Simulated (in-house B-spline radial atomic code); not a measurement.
**Np⁶⁵⁺: ionisation energy by several methods**

Aim: the ionisation energy of Np⁶⁵⁺ by several methods, each as the difference of two self-consistent energies (Np⁶⁵⁺ and the next ion, [Ar] 3d9).

Program: in-house B-spline radial atomic code version 1. Level of theory: scalar-relativistic (X2C), several functionals, spin-polarised; spherical all-electron atom at the radial basis limit. These are calculated values, not measurements, unless marked.

## Step 1: Starting point

| Item | Value |
| --- | --- |
| element | neptunium (Z = 93) |
| charge | +65 |
| electrons | 28 |
| configuration | [Ar] 3d10 |
| nucleus | Fermi, rms radius 5.744 fm |

Outer shells as boxes (Hund's rule):

[Ar] 3d10
```
[Ar] core
3d [↑↓][↑↓][↑↓][↑↓][↑↓]
```

Where spins are not typed, each open shell is filled with up spins first.

## Step 2: r2SCAN

Settings of the run:

```ini
Z = 93
electrons = 28.0
configuration = [Ar] 3d10
hamiltonian = x2c
method = r2scan
spin_polarised = True
nucleus = fermi
rms_radius = 5.743554869145866
mass_number = 237
atomic_mass = 237.04817164
speed_of_light = 137.035999084
```

## Step 3: TPSS

The settings differ from step 2 so:

```diff
@@ -4,3 +4,3 @@
 hamiltonian = x2c
-method = r2scan
+method = tpss,tpss
 spin_polarised = True
```

## Step 4: LDA (VWN5)

The settings differ from step 3 so:

```diff
@@ -4,3 +4,3 @@
 hamiltonian = x2c
-method = tpss,tpss
+method = lda,vwn
 spin_polarised = True
```

## Step 5: RPBE

The settings differ from step 4 so:

```diff
@@ -4,3 +4,3 @@
 hamiltonian = x2c
-method = lda,vwn
+method = rpbe,pbe
 spin_polarised = True
```

Before running: The tabulated ionisation energy is 7610 ± 30 eV (tabulated theoretical; NIST Atomic Spectra Database). What does each method give, and which comes nearest?

The runs gave:

| method | rung | total energy (hartree) | ΔSCF (eV) | −ε highest (eV) | ΔSCF less tabulated (eV) |
| --- | --- | --- | --- | --- | --- |
| LDA (VWN5) | LDA | -24961.3406 | 7686.52 | 7600.96 (3d up) | +76.52 |
| RPBE | GGA | -24979.9950 | 7687.64 | 7602.16 (3d up) | +77.64 |
| r2SCAN | meta-GGA | -24978.6150 | 7695.27 | 7611.01 (3d up) | +85.27 |
| TPSS | meta-GGA | -24978.1475 | 7687.15 | 7601.87 (3d up) | +77.15 |

The tabulated ionisation energy is 7610 ± 30 eV (tabulated theoretical; NIST Atomic Spectra Database). LDA (VWN5) comes nearest (+76.52 eV) and r2SCAN is farthest (+85.27 eV, 1.1 %). Mean absolute error by rung (exchange-only levels left out): LDA 76.52 eV, GGA 77.64 eV, meta-GGA 81.21 eV. All methods miss on the same side by much the same amount, which points to something that they share. Relativistic terms that these runs lack, spin-orbit coupling above all, can be far larger than the gaps between close methods, so the nearest may be so by luck. Spin-orbit coupling is left out. Open shells are averaged (over orientations, and over spins where the run is restricted), while tables refer to the lowest levels.

Members of this set that are not shown: 3 used exact exchange with fractional occupations of an open shell, which is unsound here.

Run times: 4 timed runs behind this took 0.12 to 0.21 s of wall time each, on one thread (processor not recorded).
